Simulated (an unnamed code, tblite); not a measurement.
**VBr2(PH3)2 (Br₂H₆P₂V): spin states and exact exchange**

Aim: set other spin states of VBr2(PH3)2 (Br₂H₆P₂V) against its quartet, on many levels of theory.

The runs use the unnamed code, Gaussian basis; as each input shows.

The runs, in order: doublet, relaxed (GFN1-xTB, GFN2-xTB, PBE0-D4/def2-TZVP, PBE-D4/def2-TZVP, r2SCAN-D4/def2-TZVP, ωB97X-V/def2-TZVP, BHLYP-D4/def2-TZVP, LC-ωPBE(0.10)/def2-SVP, LC-ωPBE(0.15)/def2-SVP, LC-ωPBE(0.20)/def2-SVP, LC-ωPBE(0.30)/def2-SVP, HF/6-31G, B3LYP-D4/6-31G, MP2/def2-TZVP); the quartet's energies come from earlier runs.

2 further runs of the same task are left out: 2 set aside as unsound or not needed. Runs told in other sessions of the task aren't counted.

**1. The relaxed structure**

The geometry is that of the quartet, from an earlier relaxation (r2SCAN-D4/def2-SVP).

11 atoms, charge 0, spin multiplicity 4.

Atoms are counted from 1 here; the program's logs count them from 0.

Bond lengths: V1–Br2 2.463 Å, V1–Br3 2.398 Å, V1–P4 2.456 Å, V1–P8 2.449 Å, P4–H5 1.425 Å, P4–H6 1.421 Å, P4–H7 1.422 Å, P8–H9 1.422 Å, P8–H10 1.420 Å, P8–H11 1.424 Å. Angles: Br2–V1–Br3 142.6°, Br2–V1–P4 87.2°, Br2–V1–P8 88.8°, Br3–V1–P4 118.9°, Br3–V1–P8 112.9°, P4–V1–P8 94.8°, V1–P4–H5 124.9°, V1–P4–H6 115.7°, V1–P4–H7 117.9°, H5–P4–H6 97.6°, H5–P4–H7 97.9°, H6–P4–H7 97.6°, V1–P8–H9 118.6°, V1–P8–H10 115.3°, V1–P8–H11 124.5°, H9–P8–H10 97.7°, H9–P8–H11 98.0°, H10–P8–H11 97.7°.

Formally the metal is d3. No spin-orbit coupling is included.

**2. Relaxing the doublet**

in.yaml reads:

```yaml
crystal:
  periodic: [false, false, false]
  atoms:
    - {symbol: V, position_ang: [1.265585, 0.032095, 0.400686]}
    - {symbol: Br, position_ang: [0.246464, 0.132107, 2.640710]}
    - {symbol: Br, position_ang: [3.376457, -0.133008, -0.725921]}
    - {symbol: P, position_ang: [-0.297921, 1.807867, -0.259729]}
    - {symbol: H, position_ang: [-0.445184, 2.313981, -1.583559]}
    - {symbol: H, position_ang: [-0.129458, 3.054687, 0.400463]}
    - {symbol: H, position_ang: [-1.677163, 1.624272, 0.033098]}
    - {symbol: P, position_ang: [-0.258572, -1.802101, -0.155044]}
    - {symbol: H, position_ang: [-1.644357, -1.641363, 0.118393]}
    - {symbol: H, position_ang: [-0.057771, -3.001309, 0.578640]}
    - {symbol: H, position_ang: [-0.378101, -2.387207, -1.447737]}
basis:
  gaussian: {orbitals: def2-SVP}
magnetization: {spin_polarized: true, initial_magnetization: 1}
hamiltonian: {xc: r2scan, dispersion: d4}
scf: {lower_state_search: "off"}
output: {orbitals: {seedname: orbitals}}
relax: {f_tol: 0.02, max_steps: 100}
```

On the command line:

```sh
dft run in.yaml --threads 4 --pin off --events-out ev --progress --plain --max-ram 8704MiB
```

The program printed (excerpt; [...] marks lines left out):

```text
Functional definition: r2SCAN
  name "r2SCAN"
  cite "Furness, Kaplan, Ning, Perdew & Sun, J. Phys. Chem. Lett. 11, 8208 (2020) doi:10.1021/acs.jpclett.0c02405"
  cite "Furness, Kaplan, Ning, Perdew & Sun, J. Phys. Chem. Lett. 11, 9248 (2020) doi:10.1021/acs.jpclett.0c03077"
  parent r2scan
[...]
1834 factors; their error is unknown
[...]
mean field -184429.84267657 eV, -6777.6717073267 hartree, gradient 3.1e-6 eV, S^2 1.628060; 0 other end points of the search recorded, 0 dependent functions left out
[...]
reference -184429.84270271 eV, -6777.6717082874 hartree; 65, 64 occupied and 96, 97 virtual orbitals, 1834 factors
relax step   1: F+E_penalty+E_count = -184429.93696819 eV  Δ(F+E_penalty+E_count) = +0.000e0 eV  max|allowed force component| = 4.407e-1 eV/Å  Δτ_max = 0.0000 Å  (71 SCF iters, accepted)
[...]
relax step   3: F+E_penalty+E_count = -184429.99146667 eV  Δ(F+E_penalty+E_count) = -2.403e-2 eV  max|allowed force component| = 1.389e-1 eV/Å  Δτ_max = 0.0851 Å  (43 SCF iters, accepted)
[...]
relax step   5: F+E_penalty+E_count = -184430.00839616 eV  Δ(F+E_penalty+E_count) = -8.298e-3 eV  max|allowed force component| = 1.190e-1 eV/Å  Δτ_max = 0.0776 Å  (39 SCF iters, accepted)
[...]
relax step   7: F+E_penalty+E_count = -184430.01869476 eV  Δ(F+E_penalty+E_count) = +1.413e-3 eV  max|allowed force component| = 2.485e-1 eV/Å  Δτ_max = 0.1824 Å  (38 SCF iters, rejected (line search))
[...]
relax step  10: F+E_penalty+E_count = -184430.02450451 eV  Δ(F+E_penalty+E_count) = -6.671e-4 eV  max|allowed force component| = 1.214e-1 eV/Å  Δτ_max = 0.0265 Å  (31 SCF iters, accepted)
[...]
relax step  11: F+E_penalty+E_count = -184430.02573038 eV  Δ(F+E_penalty+E_count) = -1.226e-3 eV  max|allowed force component| = 1.233e-2 eV/Å  Δτ_max = 0.0230 Å  (41 SCF iters, accepted)
Total energy: -184430.02575549 eV, -6777.6784353527 hartree
Atom 0 at     1.067904     0.026531     0.632578 Å, force    -0.012326    -0.006692     0.002772 eV/Å
Atom 1 at     0.353654     0.096111     2.916288 Å, force     0.002205     0.002274    -0.009713 eV/Å
Atom 2 at     3.019917    -0.013867    -0.723236 Å, force    -0.001408     0.001110     0.002063 eV/Å
Atom 3 at    -0.260065     1.797161    -0.227822 Å, force     0.000228     0.005980     0.008766 eV/Å
Atom 4 at    -0.341183     1.984667    -1.637348 Å, force     0.003419    -0.004704    -0.001342 eV/Å
Atom 5 at    -0.001885     3.164570     0.104751 Å, force     0.002592    -0.006940    -0.003511 eV/Å
Atom 6 at    -1.656156     1.825203     0.052085 Å, force    -0.001664     0.000725     0.002524 eV/Å
Atom 7 at    -0.245085    -1.809725    -0.104838 Å, force     0.004503    -0.000813    -0.003432 eV/Å
Atom 8 at    -1.641878    -1.832182     0.171855 Å, force    -0.001665     0.001211     0.003825 eV/Å
Atom 9 at     0.023705    -3.150586     0.315339 Å, force     0.004339     0.006956     0.000545 eV/Å
Atom 10 at    -0.318948    -2.087863    -1.499651 Å, force    -0.000222     0.000893    -0.002496 eV/Å
Dipole moment:    -0.889532    -0.022257    -0.613546 e Å
Checks for a lower state left out: stability, starts, cluster_reference, orbital_swaps, neighbouring_geometries, increment
```

Wall time 39 s (4 threads of Intel Xeon 6975P-C, shared host).

Step by step: (the energy doesn't fall at every step)

```tsv
step	energy from step 1 (eV)	largest force component (eV/Å)
1	0.0000	0.4407
2	-0.0305	0.2453
3	-0.0545	0.1389
4	-0.0631	0.1021
5	-0.0714	0.1190
6	-0.0831	0.0436
7	-0.0817	0.2485
8	-0.0868	0.0552
9	-0.0869	0.1236
10	-0.0875	0.1214
11	-0.0888	0.0123
```

Distances of close pairs at the start and the end, largest changes first:

```tsv
bond	before (Å)	after (Å)	change (Å)
V1–P4	2.456	2.375	-0.082
V1–P8	2.449	2.375	-0.074
V1–Br2	2.463	2.394	-0.069
V1–Br3	2.398	2.377	-0.021
P8–H10	1.420	1.431	+0.011
P4–H6	1.421	1.431	+0.010
P8–H9	1.422	1.424	+0.002
P4–H7	1.422	1.424	+0.002
```

**3. Doublet, first pass, PBE0-D4/def2-SVP**

start.molden holds the orbitals of an earlier run on this state, given as this run's starting guess.

in.yaml reads:

```yaml
crystal:
  periodic: [false, false, false]
  atoms:
    - {symbol: V, position_ang: [1.067904, 0.026531, 0.632578]}
    - {symbol: Br, position_ang: [0.353654, 0.096111, 2.916288]}
    - {symbol: Br, position_ang: [3.019917, -0.013867, -0.723236]}
    - {symbol: P, position_ang: [-0.260065, 1.797161, -0.227822]}
    - {symbol: H, position_ang: [-0.341183, 1.984667, -1.637348]}
    - {symbol: H, position_ang: [-0.001885, 3.164570, 0.104751]}
    - {symbol: H, position_ang: [-1.656156, 1.825203, 0.052085]}
    - {symbol: P, position_ang: [-0.245085, -1.809725, -0.104838]}
    - {symbol: H, position_ang: [-1.641878, -1.832182, 0.171855]}
    - {symbol: H, position_ang: [0.023705, -3.150586, 0.315339]}
    - {symbol: H, position_ang: [-0.318948, -2.087863, -1.499651]}
basis:
  gaussian: {orbitals: def2-SVP, initial_orbitals: start.molden}
magnetization: {spin_polarized: true, initial_magnetization: 1}
hamiltonian: {xc: pbe0, dispersion: d4}
output: {orbitals: {seedname: orbitals}}
```

Launched as before.

The program printed (excerpt; [...] marks lines left out):

```text
Functional definition: PBE0
  name "PBE0"
  cite "Adamo & Barone, J. Chem. Phys. 110, 6158 (1999) doi:10.1063/1.478522"
  cite "Perdew, Burke & Ernzerhof, Phys. Rev. Lett. 77, 3865 (1996) doi:10.1103/PhysRevLett.77.3865"
  parent pbe
[...]
1590 factors; integrals over basis functions are off by at most 1.0e-3 eV
[...]
mean field -184403.13533615 eV, -6776.6902306692 hartree, gradient 7.7e-6 eV, S^2 1.552892; 9 other end points of the search recorded, 0 dependent functions left out
reference -184403.13538344 eV, -6776.6902324071 hartree; 65, 64 occupied and 96, 97 virtual orbitals, 1590 factors
Total energy: -184403.47093829 eV, -6776.7025638203 hartree
```

Wall time 28 s (4 threads of Intel Xeon 6975P-C, shared host); peak memory 1.2 GiB.

HOMO -5.53 eV, LUMO -1.88 eV (over both spins); ⟨S²⟩ 1.553 (pure: 0.75); the next solution that the search met lies 0.007 eV higher. Doubts: spin contamination.

**4. Doublet, GFN1-xTB**

Tight binding, by tblite at 300 K electronic temperature and without a spin-polarisation term:

```python
tblite.interface.Calculator('GFN1-xTB', numbers, positions, charge=0, uhf=1).singlepoint()
```

Energy -481.9558 eV.

**5. Doublet, GFN2-xTB**

Tight binding, by tblite at 300 K electronic temperature and without a spin-polarisation term:

```python
tblite.interface.Calculator('GFN2-xTB', numbers, positions, charge=0, uhf=1).singlepoint()
```

Energy -497.6790 eV.

**6. Doublet, PBE0-D4/def2-TZVP**

in.yaml: that of step 3 with these lines changed.

```diff
@@ -15,5 +15,6 @@
 basis:
-  gaussian: {orbitals: def2-SVP, initial_orbitals: start.molden}
+  gaussian: {orbitals: def2-TZVP, initial_orbitals: start.molden}
 magnetization: {spin_polarized: true, initial_magnetization: 1}
 hamiltonian: {xc: pbe0, dispersion: d4}
+scf: {omitted_lower_state_checks: [starts]}
 output: {orbitals: {seedname: orbitals}}
```

Same command.

The program printed (excerpt; [...] marks lines left out):

```text
Functional definition: PBE0
  name "PBE0"
  cite "Adamo & Barone, J. Chem. Phys. 110, 6158 (1999) doi:10.1063/1.478522"
  cite "Perdew, Burke & Ernzerhof, Phys. Rev. Lett. 77, 3865 (1996) doi:10.1103/PhysRevLett.77.3865"
  parent pbe
[...]
1767 factors; integrals over basis functions are off by at most 8.9e-4 eV
[...]
mean field -184430.15373279 eV, -6777.6831384321 hartree, gradient 8.2e-6 eV, S^2 1.524690; 0 other end points of the search recorded, 0 dependent functions left out
reference -184430.15377204 eV, -6777.6831398741 hartree; 65, 64 occupied and 186, 187 virtual orbitals, 1767 factors
Total energy: -184430.48932688 eV, -6777.6954712874 hartree
Checks for a lower state left out: starts
```

Wall time 16 s (4 threads of Intel Xeon 6975P-C, shared host); peak memory 1.4 GiB.

HOMO -5.72 eV, LUMO -2.21 eV (over both spins); ⟨S²⟩ 1.525 (pure: 0.75). Doubts: spin contamination.

**7. Doublet, PBE-D4/def2-TZVP**

in.yaml: that of step 6 with these lines changed.

```diff
@@ -17,3 +17,3 @@
 magnetization: {spin_polarized: true, initial_magnetization: 1}
-hamiltonian: {xc: pbe0, dispersion: d4}
+hamiltonian: {xc: pbe, dispersion: d4}
 scf: {omitted_lower_state_checks: [starts]}
```

Same command.

The program printed:

```text
Functional definition: PBE
  name "PBE"
  cite "Perdew, Burke & Ernzerhof, Phys. Rev. Lett. 77, 3865 (1996) doi:10.1103/PhysRevLett.77.3865"
  parent pbe
  parameter kappa = 0.804
  parameter beta = 0.06672455060314922
  exchange = pbe_x(kappa = kappa, mu = beta*pi^2/3)
  correlation = pbe_c(beta = beta)
these checks for a lower state are left out or cut short: starts
1990 factors; their error is unknown
mean field evaluation 1: about -184423.0155 eV, gradient 1.2e1 eV
mean field evaluation 2: about -184423.3602 eV, gradient 6.0e-1 eV
mean field evaluation 4: about -184423.3259 eV, gradient 1.1e-1 eV
mean field evaluation 8: about -184423.3263 eV, gradient 2.2e-5 eV
mean field -184423.32627458 eV, -6777.4322339703 hartree, gradient 9.1e-6 eV, S^2 1.365913; 0 other end points of the search recorded, 0 dependent functions left out
reference -184423.32632846 eV, -6777.4322359506 hartree; 65, 64 occupied and 186, 187 virtual orbitals, 1990 factors
Total energy: -184423.70539603 eV, -6777.4461664269 hartree
Checks for a lower state left out: starts
```

Run time: 8.5 s. Hardware: 4 threads of Intel Xeon 6975P-C, shared host; peak memory 1.1 GiB.

HOMO -4.16 eV, LUMO -3.52 eV (over both spins); ⟨S²⟩ 1.366 (pure: 0.75). Doubts: spin contamination.

**8. Doublet, r2SCAN-D4/def2-TZVP**

in.yaml: that of step 7 with these lines changed.

```diff
@@ -17,3 +17,3 @@
 magnetization: {spin_polarized: true, initial_magnetization: 1}
-hamiltonian: {xc: pbe, dispersion: d4}
+hamiltonian: {xc: r2scan, dispersion: d4}
 scf: {omitted_lower_state_checks: [starts]}
```

Launched as before.

The program printed:

```text
Functional definition: r2SCAN
  name "r2SCAN"
  cite "Furness, Kaplan, Ning, Perdew & Sun, J. Phys. Chem. Lett. 11, 8208 (2020) doi:10.1021/acs.jpclett.0c02405"
  cite "Furness, Kaplan, Ning, Perdew & Sun, J. Phys. Chem. Lett. 11, 9248 (2020) doi:10.1021/acs.jpclett.0c03077"
  parent r2scan
  parameter k0 = 0.174
  parameter k1 = 0.065
  parameter a1 = 4.9479
  exchange = r2scan_x(k0 = k0, k1 = k1, a1 = a1)
  correlation = r2scan_c
these checks for a lower state are left out or cut short: starts
1990 factors; their error is unknown
mean field evaluation 1: about -184456.3398 eV, gradient 8.4e0 eV
mean field evaluation 2: about -184456.4864 eV, gradient 3.0e-1 eV
mean field evaluation 4: about -184456.4293 eV, gradient 1.8e-2 eV
mean field evaluation 8: about -184456.4294 eV, gradient 1.6e-5 eV
mean field -184456.42935291 eV, -6778.6487496610 hartree, gradient 9.4e-6 eV, S^2 1.461145; 0 other end points of the search recorded, 0 dependent functions left out
reference -184456.42937030 eV, -6778.6487503001 hartree; 65, 64 occupied and 186, 187 virtual orbitals, 1990 factors
Total energy: -184456.52479225 eV, -6778.6522569923 hartree
Checks for a lower state left out: starts
```

It took 21 s on 4 threads of Intel Xeon 6975P-C, shared host; peak memory 1.2 GiB.

HOMO -4.47 eV, LUMO -3.30 eV (over both spins); ⟨S²⟩ 1.461 (pure: 0.75). Doubts: spin contamination.

**9. Doublet, ωB97X-V/def2-TZVP**

in.yaml: that of step 8 with these lines changed.

```diff
@@ -17,3 +17,3 @@
 magnetization: {spin_polarized: true, initial_magnetization: 1}
-hamiltonian: {xc: r2scan, dispersion: d4}
+hamiltonian: {xc: {name: wB97X-V}}
 scf: {omitted_lower_state_checks: [starts]}
```

Same command.

The program printed (excerpt; [...] marks lines left out):

```text
Functional definition: wB97X-V
  name "wB97X-V"
  cite "Mardirossian & Head-Gordon, Phys. Chem. Chem. Phys. 16, 9904 (2014) doi:10.1039/C3CP54374A"
  cite "Becke, J. Chem. Phys. 107, 8554 (1997) doi:10.1063/1.475007"
  cite "Vydrov & Van Voorhis, J. Chem. Phys. 133, 244103 (2010) doi:10.1063/1.3521275"
[...]
      + integral(e_c_pw_opposite_spin*poly(b97_u_opposite, cos0, cos1)) + vv10(b, c)
[...]
1767 factors; integrals over basis functions are off by at most 8.9e-4 eV
389 factors; integrals over basis functions are off by at most 2.8e-5 eV
[...]
mean field -184439.84196479 eV, -6778.0391743908 hartree, gradient 9.0e-6 eV, S^2 1.486999; 0 other end points of the search recorded, 0 dependent functions left out
reference -184439.84196236 eV, -6778.0391743016 hartree; 65, 64 occupied and 186, 187 virtual orbitals, 1767 factors
Total energy: -184439.84196236 eV, -6778.0391743016 hartree
Checks for a lower state left out: starts
```

Wall time 35 s (4 threads of Intel Xeon 6975P-C, shared host); peak memory 2 GiB.

Report: HOMO -8.14 eV, LUMO -0.04 eV (over both spins); ⟨S²⟩ 1.487 (pure: 0.75). Doubts: spin contamination.

**10. Doublet, BHLYP-D4/def2-TZVP**

in.yaml: that of step 9 with these lines changed.

```diff
@@ -17,3 +17,3 @@
 magnetization: {spin_polarized: true, initial_magnetization: 1}
-hamiltonian: {xc: {name: wB97X-V}}
+hamiltonian: {xc: {name: BHLYP}, dispersion: d4}
 scf: {omitted_lower_state_checks: [starts]}
```

Launched as before.

The program printed:

```text
Functional definition: BHLYP
  name "BHLYP"
  cite "Becke, J. Chem. Phys. 98, 1372 (1993) doi:10.1063/1.464304"
  cite "Becke, Phys. Rev. A 38, 3098 (1988) doi:10.1103/PhysRevA.38.3098"
  cite "Lee, Yang & Parr, Phys. Rev. B 37, 785 (1988) doi:10.1103/PhysRevB.37.785"
  parameter a = 0.5
  exchange = (1 - a)*b88_x + a*exact_x
  correlation = lyp_c
these checks for a lower state are left out or cut short: starts
1767 factors; integrals over basis functions are off by at most 8.9e-4 eV
mean field evaluation 1: about -184456.9068 eV, gradient 1.0e1 eV
mean field evaluation 2: about -184457.2246 eV, gradient 5.1e-1 eV
mean field evaluation 4: about -184457.4312 eV, gradient 2.8e-2 eV
mean field evaluation 8: about -184457.4313 eV, gradient 1.3e-5 eV
mean field -184457.43125527 eV, -6778.6855688935 hartree, gradient 6.8e-6 eV, S^2 1.576807; 0 other end points of the search recorded, 0 dependent functions left out
reference -184457.43148527 eV, -6778.6855773459 hartree; 65, 64 occupied and 186, 187 virtual orbitals, 1767 factors
Total energy: -184458.00349921 eV, -6778.7065984705 hartree
Checks for a lower state left out: starts
```

Wall time 18 s (4 threads of Intel Xeon 6975P-C, shared host); peak memory 1.4 GiB.

Report: HOMO -7.28 eV, LUMO -0.96 eV (over both spins); ⟨S²⟩ 1.577 (pure: 0.75). Doubts: spin contamination.

**11. Doublet, LC-ωPBE(0.10)/def2-SVP**

in.yaml: that of step 10 with these lines changed.

```diff
@@ -15,5 +15,5 @@
 basis:
-  gaussian: {orbitals: def2-TZVP, initial_orbitals: start.molden}
+  gaussian: {orbitals: def2-SVP, initial_orbitals: start.molden}
 magnetization: {spin_polarized: true, initial_magnetization: 1}
-hamiltonian: {xc: {name: BHLYP}, dispersion: d4}
+hamiltonian: {xc: {name: LC-wPBE, parameters: {omega: 0.1/bohr}}}
 scf: {omitted_lower_state_checks: [starts]}
```

Launched as before.

The program printed (excerpt; [...] marks lines left out):

```text
Functional definition: LC-wPBE
  name "LC-wPBE"
  cite "Vydrov & Scuseria, J. Chem. Phys. 125, 234109 (2006) doi:10.1063/1.2409292"
  cite "Heyd & Scuseria, J. Chem. Phys. 120, 7274 (2004) doi:10.1063/1.1668634"
  cite "Ernzerhof & Perdew, J. Chem. Phys. 109, 3313 (1998) doi:10.1063/1.476928"
  cite "Perdew, Burke & Ernzerhof, Phys. Rev. Lett. 77, 3865 (1996) doi:10.1103/PhysRevLett.77.3865"
  parent pbe
[...]
  with omega = 0.1/bohr from the input
[...]
1834 factors; their error is unknown
111 factors; integrals over basis functions are off by at most 2.9e-7 eV
[...]
mean field -184397.41711648 eV, -6776.4800899723 hartree, gradient 6.3e-6 eV, S^2 1.417385; 0 other end points of the search recorded, 0 dependent functions left out
reference -184397.41711668 eV, -6776.4800899797 hartree; 65, 64 occupied and 96, 97 virtual orbitals, 1834 factors
Total energy: -184397.41711668 eV, -6776.4800899797 hartree
Checks for a lower state left out: starts
```

Wall time 9 s (4 threads of Intel Xeon 6975P-C, shared host); peak memory 0.68 GiB.

Report: HOMO -5.32 eV, LUMO -1.75 eV (over both spins); ⟨S²⟩ 1.417 (pure: 0.75). Doubts: spin contamination.

**12. Doublet, LC-ωPBE(0.15)/def2-SVP**

in.yaml: that of step 11 with these lines changed.

```diff
@@ -17,3 +17,3 @@
 magnetization: {spin_polarized: true, initial_magnetization: 1}
-hamiltonian: {xc: {name: LC-wPBE, parameters: {omega: 0.1/bohr}}}
+hamiltonian: {xc: {name: LC-wPBE, parameters: {omega: 0.15/bohr}}}
 scf: {omitted_lower_state_checks: [starts]}
```

Same command.

The program printed (excerpt; [...] marks lines left out):

```text
Functional definition: LC-wPBE
  name "LC-wPBE"
  cite "Vydrov & Scuseria, J. Chem. Phys. 125, 234109 (2006) doi:10.1063/1.2409292"
  cite "Heyd & Scuseria, J. Chem. Phys. 120, 7274 (2004) doi:10.1063/1.1668634"
  cite "Ernzerhof & Perdew, J. Chem. Phys. 109, 3313 (1998) doi:10.1063/1.476928"
  cite "Perdew, Burke & Ernzerhof, Phys. Rev. Lett. 77, 3865 (1996) doi:10.1103/PhysRevLett.77.3865"
  parent pbe
[...]
  with omega = 0.15/bohr from the input
[...]
1834 factors; their error is unknown
197 factors; integrals over basis functions are off by at most 1.1e-6 eV
[...]
mean field -184397.96259682 eV, -6776.5001360047 hartree, gradient 3.1e-6 eV, S^2 1.449017; 0 other end points of the search recorded, 0 dependent functions left out
reference -184397.96259689 eV, -6776.5001360076 hartree; 65, 64 occupied and 96, 97 virtual orbitals, 1834 factors
Total energy: -184397.96259689 eV, -6776.5001360076 hartree
Checks for a lower state left out: starts
```

Run time: 7 s. Hardware: 4 threads of Intel Xeon 6975P-C, shared host; peak memory 0.74 GiB.

From the report: HOMO -5.96 eV, LUMO -1.17 eV (over both spins); ⟨S²⟩ 1.449 (pure: 0.75). Doubts: spin contamination.

**13. Doublet, LC-ωPBE(0.20)/def2-SVP**

in.yaml: that of step 12 with these lines changed.

```diff
@@ -17,3 +17,3 @@
 magnetization: {spin_polarized: true, initial_magnetization: 1}
-hamiltonian: {xc: {name: LC-wPBE, parameters: {omega: 0.15/bohr}}}
+hamiltonian: {xc: {name: LC-wPBE, parameters: {omega: 0.2/bohr}}}
 scf: {omitted_lower_state_checks: [starts]}
```

Same command.

The program printed (excerpt; [...] marks lines left out):

```text
Functional definition: LC-wPBE
  name "LC-wPBE"
  cite "Vydrov & Scuseria, J. Chem. Phys. 125, 234109 (2006) doi:10.1063/1.2409292"
  cite "Heyd & Scuseria, J. Chem. Phys. 120, 7274 (2004) doi:10.1063/1.1668634"
  cite "Ernzerhof & Perdew, J. Chem. Phys. 109, 3313 (1998) doi:10.1063/1.476928"
  cite "Perdew, Burke & Ernzerhof, Phys. Rev. Lett. 77, 3865 (1996) doi:10.1103/PhysRevLett.77.3865"
  parent pbe
[...]
  with omega = 0.2/bohr from the input
[...]
1834 factors; their error is unknown
248 factors; integrals over basis functions are off by at most 3.9e-6 eV
[...]
mean field -184398.61615405 eV, -6776.5241537902 hartree, gradient 8.3e-6 eV, S^2 1.488141; 0 other end points of the search recorded, 0 dependent functions left out
reference -184398.61615410 eV, -6776.5241537918 hartree; 65, 64 occupied and 96, 97 virtual orbitals, 1834 factors
Total energy: -184398.61615410 eV, -6776.5241537918 hartree
Checks for a lower state left out: starts
```

It took 7.5 s on 4 threads of Intel Xeon 6975P-C, shared host; peak memory 0.79 GiB.

HOMO -6.55 eV, LUMO -0.69 eV (over both spins); ⟨S²⟩ 1.488 (pure: 0.75). Doubts: spin contamination.

(Continued in part 2 of 2.)
